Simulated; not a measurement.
# GaN: two normal modes frozen in, part 3 of 3

Aim: map the energy of GaN (F-43m, No. 216; 4 atoms in the cell) over two coordinates, and find its wells, ridges and stiffness.

DFT PBE, scalar-relativistic, plane waves, PAW.

### 14 The run at (−0.060 Å, 0.000 Å)

input.yaml reads:

```yaml
crystal:
  lattice:
    - [0.0, -2.2743528144, -2.2743528144]
    - [0.0, 2.2743528144, -2.2743528144]
    - [4.5487056288, 0.0, 0.0]
  atoms:
    - { symbol: Ga, position: [0.5131246128, 0.5131246128, 0.5] }
    - { symbol: Ga, position: [-0.0131246128, -0.0131246128, 0.0] }
    - { symbol: "N", position: [0.0074858941, 0.4925141059, 0.25] }
    - { symbol: "N", position: [0.4925141059, 0.0074858941, 0.75] }
basis:
  ecutwfc: 520.0
kpoints:
  mp_grid: { grid: [8, 8, 6] }
hamiltonian:
  xc: pbe
  pseudopotentials: { kind: paw, paw: { folder: soft_1 } }
scf:
  occupations: { method: gaussian, width: 0.05 }
output:
  forces: true
  stress: true
  eigenvalues: true
```

Command:

```bash
$ dft run input.yaml --threads 1 --pin off --max-ram 2048MiB --backend cpu --events-out ev --progress --plain --runs-dir out
```

The log of the run, cut to the lines that bear on the results:

```text
Warning: RAYON_NUM_THREADS=1 ignored (pool sized by the plan → 1); use --threads N
[...]
Pseudopotentials: kind: paw
Pseudopotential: Ga, paw, valence charge 13, recommended cutoff 420 eV (normal), <dir>
Pseudopotential: N, paw, valence charge 5, recommended cutoff 420 eV (normal), <dir>
Functional definition: PBE
[...]
Crystal: 4 atoms, lattice volume = 47.058 Å³
[...]
  atom   1  Ga     0.00000000     0.00000000     0.52077751
  atom   2  Ga     0.00000000     0.00000000    -0.52077751
  atom   3  N      0.00000000     0.06179035    -0.00000000
  atom   4  N      0.00000000    -0.06179035     0.00000000
[...]
--- Stress (GPa, compression-positive) ---
        0.173160       0.000000       0.000000
        0.000000      -0.029098       0.000000
        0.000000       0.000000      -0.192356
  P = ⅓ Tr σ = -0.0161 GPa (-0.161 kbar)
--- Band table (eV; the first three rows and the last of 84) ---
[... band rows left out ...]
[...]
```

It took 19 s on 1 thread of Arm Neoverse N1, shared host; peak memory 0.38 GiB.

Energy on the map's scale: 0.033 eV.

### 15 Grid point (−0.179 Å, 0.000 Å)

input.yaml reads:

```yaml
crystal:
  lattice:
    - [0.0, -2.2743528144, -2.2743528144]
    - [0.0, 2.2743528144, -2.2743528144]
    - [4.5487056288, 0.0, 0.0]
  atoms:
    - { symbol: Ga, position: [0.539351854, 0.539351854, 0.5] }
    - { symbol: Ga, position: [-0.039351854, -0.039351854, 0.0] }
    - { symbol: "N", position: [0.0224451432, 0.4775548568, 0.25] }
    - { symbol: "N", position: [0.4775548568, 0.0224451432, 0.75] }
basis:
  ecutwfc: 520.0
kpoints:
  mp_grid: { grid: [8, 8, 6] }
hamiltonian:
  xc: pbe
  pseudopotentials: { kind: paw, paw: { folder: soft_1 } }
scf:
  occupations: { method: gaussian, width: 0.05 }
output:
  forces: true
  stress: true
  eigenvalues: true
```

Command:

```bash
$ dft run input.yaml --threads 1 --pin off --max-ram 2048MiB --backend cpu --events-out ev --progress --plain --runs-dir out
```

The log of the run, cut to the lines that bear on the results:

```text
[...]
SCF converged after 7 iterations
Free energy (F): -8335.538755 eV
[...]
E sigma→0 (E₀):  -8335.538755 eV
Fermi energy:    9.946032 eV
[...]
--- Forces (eV/Å), atoms counted from 1 ---
  atom   1  Ga     0.00000000     0.00000000     1.50261676
  atom   2  Ga     0.00000000     0.00000000    -1.50261676
  atom   3  N      0.00000000     0.21356857     0.00000000
  atom   4  N      0.00000000    -0.21356857     0.00000000
[...]
--- Stress (GPa, compression-positive) ---
        1.586408       0.000000       0.000000
        0.000000      -0.336804       0.000000
        0.000000       0.000000      -1.683112
  P = ⅓ Tr σ = -0.1445 GPa (-1.445 kbar)
--- Band table (eV; the first three rows and the last of 84) ---
[... band rows left out ...]
[...]
```

Wall time 19 s (1 thread of Arm Neoverse N1, shared host); peak memory 0.38 GiB.

That is 0.295 eV from the zero.

### 16 The run at (−0.119 Å, −0.119 Å)

input.yaml reads:

```yaml
crystal:
  lattice:
    - [0.0, -2.2743528144, -2.2743528144]
    - [0.0, 2.2743528144, -2.2743528144]
    - [4.5487056288, 0.0, 0.0]
  atoms:
    - { symbol: Ga, position: [0.5524544825, 0.5, 0.5] }
    - { symbol: Ga, position: [-0.0524544825, 0.0, 0.0] }
    - { symbol: "N", position: [0.0299184982, 0.5, 0.25] }
    - { symbol: "N", position: [0.4700815018, 0.0, 0.75] }
basis:
  ecutwfc: 520.0
kpoints:
  mp_grid: { grid: [8, 8, 6] }
hamiltonian:
  xc: pbe
  pseudopotentials: { kind: paw, paw: { folder: soft_1 } }
scf:
  occupations: { method: gaussian, width: 0.05 }
output:
  forces: true
  stress: true
  eigenvalues: true
  write_density: true
  write_potential: true
  elf: true
  volumetric_format: npy
```

Command:

```bash
$ dft run input.yaml --threads 1 --pin off --max-ram 2048MiB --backend cpu --events-out ev --progress --plain --runs-dir out
```

The log of the run:

```text
Warning: RAYON_NUM_THREADS=1 ignored (pool sized by the plan → 1); use --threads N
[... 9 set-up lines as earlier in the session ...]
Crystal: 4 atoms, lattice volume = 47.058 Å³
Basis set: ecut = 520 eV, 1245 PW (Γ), exchange–correlation on 48×48×72 points (8 copies of the dense FFT grid, shifted against one another)
Bands: 22, of which v1, the nominal top of the filled ones, is band 18 counted from 1 (17 counted from 0)
Symmetry: 4 space group operations
Space group: Pmn21 (ITA 31), of the structure as read, at distance tolerance 3.6e-5 Å
k-points: 100 of 384 (time reversal used)
[... 8 set-up lines as earlier in the session ...]
SCF iter   1: F=—  HF=-8336.806391 eV  |F-HF|=—  |Δ(HF+E_count)|=         —  Δρ=1.07e-1  dr2=4.67e0  ethr=3.10e-3  ⟨swp⟩=4.6  Hψ=8695  notcnv=0
preconditioner: auto → none  [insulator: Δε(μ)=2.160 eV  Ē_g=16.518 eV  σ=0.050 eV  W_gap=1.00  n_scr=14 (ndim 8)  ℏωp=32.5 eV  f_vac=0.000  D(μ)=0.00/eV (n_scr^D=0)  ε∞_Penn≈4.9]
SCF iter   2: F=—  HF=-8335.636622 eV  |F-HF|=—  |Δ(HF+E_count)|=    1.17e0  Δρ=3.73e-2  dr2=3.81e-1  ethr=3.10e-3  ⟨swp⟩=2.1  Hψ=5175  notcnv=0
SCF iter   3: F=—  HF=-8335.570761 eV  |F-HF|=—  |Δ(HF+E_count)|=   6.59e-2  Δρ=1.16e-2  dr2=2.39e-2  ethr=1.06e-3  ⟨swp⟩=2.5  Hψ=3572  notcnv=0
SCF iter   4: F=—  HF=-8335.569852 eV  |F-HF|=—  |Δ(HF+E_count)|=   9.10e-4  Δρ=2.57e-3  dr2=2.25e-3  ethr=6.65e-5  ⟨swp⟩=2.0  Hψ=4380  notcnv=0
SCF iter   5: F=—  HF=-8335.567222 eV  |F-HF|=—  |Δ(HF+E_count)|=   2.63e-3  Δρ=2.90e-4  dr2=1.55e-5  ethr=6.26e-6  ⟨swp⟩=2.0  Hψ=4395  notcnv=0
SCF iter   6: F=—  HF=-8335.567285 eV  |F-HF|=—  |Δ(HF+E_count)|=   6.29e-5  Δρ=2.90e-5  dr2=2.83e-7  ethr=4.30e-8  ⟨swp⟩=2.2  Hψ=3592  notcnv=0
SCF iter   7: F=-8335.567285 eV  HF=-8335.567285 eV  |F-HF|=1.37e-9  |Δ(HF+E_count)|=   1.24e-7  Δρ=5.24e-6  dr2=1.19e-8  ethr=2.78e-10  ⟨swp⟩=9.0  Hψ=15471  notcnv=0
SCF 1 converged in 7 iterations: F = -8335.567285 eV  dr2 = 1.19e-8
SCF converged after 7 iterations
Free energy (F): -8335.567285 eV
Harris-Foulkes:  -8335.567285 eV  (|F-HF|=1.37e-9)
Internal energy: -8335.567285 eV  (E = F + TS)
E sigma→0 (E₀):  -8335.567285 eV
Fermi energy:    9.983711 eV
--- Per-component energies (eV) ---
  E_band       = -25.663876
  E_kinetic    = 478.582517
  E_local      = -2868.405967  (includes V_loc(G=0)·N_el)
  E_nonlocal   = -109.132846
  E_hartree    = 1802.941719
  E_xc         = -243.815786
  E_vxc        = -260.756794  (∫ρ·V_xc dr)
  E_paw        = -4248.807628  (= ΣΔE_a)
  E_vpaw       = -871.833007  (= ΣTr[D̂ρ^β])
  E_aug_tail   = -0.000027  (compensation charges beyond the density's cutoff)
  E_ewald      = -3146.929266
  E_smearing   = -0.000000  (= −TS)
  E_closure    = -0.000000  (closes the sum)
  Σ components = -8335.567285   (vs F -8335.567285, Δ=0.00e0)
--- Forces (eV/Å), atoms counted from 1 ---
  atom   1  Ga     0.26014684     1.04467438     1.04467438
  atom   2  Ga     0.26014684    -1.04467438    -1.04467438
  atom   3  N     -0.26014046     0.12912834     0.12912834
  atom   4  N     -0.26014046    -0.12912834    -0.12912834
  max |Σ_I F_I| component: 1.28e-5 eV/Å
--- Stress (GPa, compression-positive) ---
        1.459102      -0.000000       0.000000
        0.000000      -0.855663       0.098821
        0.000000       0.098821      -0.855663
  P = ⅓ Tr σ = -0.0841 GPa (-0.841 kbar)
--- Band table (eV; the first three rows and the last of 100) ---
  k-point 0: bands = ["-6.4958", "-5.5141", "-4.2944", "-4.2843", "-4.2839", "-4.2026", "-4.0154", "-4.0076", "-4.0003", "-3.9847", "-3.9456", "-2.3200", "3.2560", "6.6668", "6.6939", "9.1181", "9.2325", "9.2988", "10.6686", "12.3806", "15.7185", "19.0659"]
  k-point 1: bands = ["-6.3988", "-5.5413", "-4.2769", "-4.2698", "-4.2584", "-4.1876", "-4.0433", "-4.0263", "-3.9939", "-3.9849", "-3.9485", "-2.6142", "3.6577", "6.8150", "6.8216", "8.3560", "8.9205", "9.0806", "11.5756", "12.6383", "15.7938", "18.7896"]
  k-point 2: bands = ["-6.1460", "-5.6414", "-4.2300", "-4.2277", "-4.1766", "-4.1506", "-4.0921", "-4.0826", "-3.9782", "-3.9752", "-3.9565", "-3.2249", "4.6111", "6.9332", "7.2343", "7.3460", "8.4200", "8.5273", "12.8131", "13.2508", "15.9863", "17.5193"]
  k-point 99: bands = ["-5.5564", "-5.5564", "-4.1612", "-4.1612", "-4.1383", "-4.1383", "-3.9926", "-3.9926", "-3.9829", "-3.9829", "-2.0195", "-2.0195", "3.6980", "3.6980", "5.5960", "5.5960", "5.8095", "5.8095", "15.0157", "15.0157", "17.5190", "17.5190"]
```

Run time: 29 s. Hardware: 1 thread of Arm Neoverse N1, shared host; peak memory 0.39 GiB.

Density in a lattice plane of the grid's cell (edges 3.22 and 4.55 Å, at 0.000 of the third edge), which holds Ga and N.

Values in e/Å³, 12 rows by 8 columns:
```
 9.13  1.23  0.57  0.78  0.90  0.76  1.05  7.28
 0.77  0.52  0.96  2.40  2.91  1.67  0.73  0.75
 0.21  0.34  1.14  3.24  3.35  2.20  0.63  0.26
 0.09  0.19  0.72  2.22  2.79  1.41  0.40  0.13
 0.05  0.09  0.29  0.71  0.92  0.54  0.20  0.07
 0.04  0.05  0.11  0.21  0.28  0.21  0.10  0.05
 0.05  0.05  0.06  0.08  0.10  0.09  0.07  0.05
 0.09  0.07  0.06  0.05  0.06  0.06  0.07  0.09
 0.20  0.15  0.08  0.05  0.05  0.07  0.12  0.19
 0.77  0.35  0.14  0.07  0.06  0.11  0.29  0.70
 9.15  1.19  0.25  0.11  0.11  0.22  0.90  7.33
37.59  2.76  0.39  0.26  0.27  0.39  1.84 29.04
```
Columns run along the first of these edges and rows up along the second, over one cell in 8 and 12 even steps from the bottom left corner. Atoms in the plane (fractional): Ga at (0.95, 0.00), N at (0.47, 0.75).

ELF in the same plane.

Ten even steps from '0' (0.01) to '9' (0.84):
```
0012357887532000
0123689999853100
1235899889985321
2247997436996422
1258995114897421
1258996436887421
0146899888886310
0024789999864210
0002467887642100
0000134555421000
0000012222210000
0000000111000000
0000000000000000
1100000000000111
1111000000011111
2221100000112222
1222110001122221
0122111111222100
0012222232221000
1012234554321002
```
Columns run along the first of these edges and rows up along the second, over one cell in 16 and 20 even steps from the bottom left corner. Atoms in the plane (fractional): Ga at (0.95, 0.00), N at (0.47, 0.75).

Both are smooth fields of the valence electrons: close to the nuclei they are not physical.

Maxima of ELF outside the ion cores: 0.86 on the N–Ga line, 0.7 Å from N.

On the map this point reads 0.267 eV.

### 17 The map

10 points were computed, 39 more follow by symmetry. Energies in eV, from the relaxed high-symmetry cell:

| amplitude of mode 5 (185 cm⁻¹), largest displacement (Å) ↓, amplitude of mode 4 (185 cm⁻¹), largest displacement (Å) → | −0.179 | −0.119 | −0.060 | 0.000 | 0.060 | 0.119 | 0.179 |
| --- | --- | --- | --- | --- | --- | --- | --- |
| 0.179 | 0.600 | 0.432 | 0.330 | 0.295 | 0.330 | 0.432 | 0.600 |
| 0.119 | 0.432 | 0.267 | 0.166 | 0.132 | 0.166 | 0.267 | 0.432 |
| 0.060 | 0.330 | 0.166 | 0.067 | 0.033 | 0.067 | 0.166 | 0.330 |
| 0.000 | 0.295 | 0.132 | 0.033 | 0.000 | 0.033 | 0.132 | 0.295 |
| −0.060 | 0.330 | 0.166 | 0.067 | 0.033 | 0.067 | 0.166 | 0.330 |
| −0.119 | 0.432 | 0.267 | 0.166 | 0.132 | 0.166 | 0.267 | 0.432 |
| −0.179 | 0.600 | 0.432 | 0.330 | 0.295 | 0.330 | 0.432 | 0.600 |

The pressure (GPa) at each point:

```csv
"amplitude of mode 5 (185 cm⁻¹), largest displacement (Å) ↓, amplitude of mode 4 (185 cm⁻¹), largest displacement (Å) →",−0.179,−0.119,−0.060,0.000,0.060,0.119,0.179
0.179,−0.054,−0.104,−0.134,−0.145,−0.134,−0.104,−0.054
0.119,−0.104,−0.084,−0.071,−0.066,−0.071,−0.084,−0.104
0.060,−0.134,−0.071,−0.030,−0.016,−0.030,−0.071,−0.134
0.000,−0.145,−0.066,−0.016,0.001,−0.016,−0.066,−0.145
−0.060,−0.134,−0.071,−0.030,−0.016,−0.030,−0.071,−0.134
−0.119,−0.104,−0.084,−0.071,−0.066,−0.071,−0.084,−0.104
−0.179,−0.054,−0.104,−0.134,−0.145,−0.134,−0.104,−0.054
```

### 18 Results

This closing draws on all 3 parts. Changes of volume or cell count from the first structure of part 1.

```
                                                                                                                        quantity                                                                                             value
                                                                                                     relaxed cell (conventional)                         a = 4.549 Å, b = 4.549 Å, c = 4.549 Å, α = 90.00°, β = 90.00°, γ = 90.00°
                                                                                                            space group (0.01 Å)                                                                                   F-43m (No. 216)
                                                                                                                          volume                                                                                     11.76 Å³/atom
                                                                                                                    lowest point                                                                      (0.000 Å, 0.000 Å), 0.000 eV
                                                                                                          highest computed point                                                   (−0.179 Å, −0.179 Å), 0.600 eV above the lowest
                                                                                                                           modes                                                                             12 from 0 to 648 cm⁻¹
                                                                                                                  pressure (GPa)           −0.145 at (−0.179 Å, 0.000 Å) to 0.001 at (0.000 Å, 0.000 Å); 0.001 at the lowest point
                                                                                                             time for all points                                                                  4.2 min on 1 thread, shared host
                                                                                    step 5, run with same input (against step 4)                                                                                      0.0 meV/atom
step 11, run with xc rpbe, mixing.algorithm msr1, mixing.beta 0.3, eigensolver.kind davidson, ecutwfc left out (against step 10)  converged; the pressure goes from -0.1 to 3.9 GPa; the gap on the mesh goes from 1.17 to 1.20 eV
```

In words: The cell grew by 2.8 % in volume on relaxing. No mode of this cell is imaginary beyond 10 cm⁻¹; other wave vectors were not probed. The lowest computed point is at (0.000 Å, 0.000 Å), which is the relaxed high-symmetry cell itself. The grid shows no other well, apart from its symmetry copies. The highest computed point, (−0.179 Å, −0.179 Å), lies 0.600 eV above the lowest. Round the minimum the two coordinates are nearly uncoupled.

These are semilocal Kohn-Sham gaps, which aren't the measured quantity. Such gaps usually fall short of the measured ones.
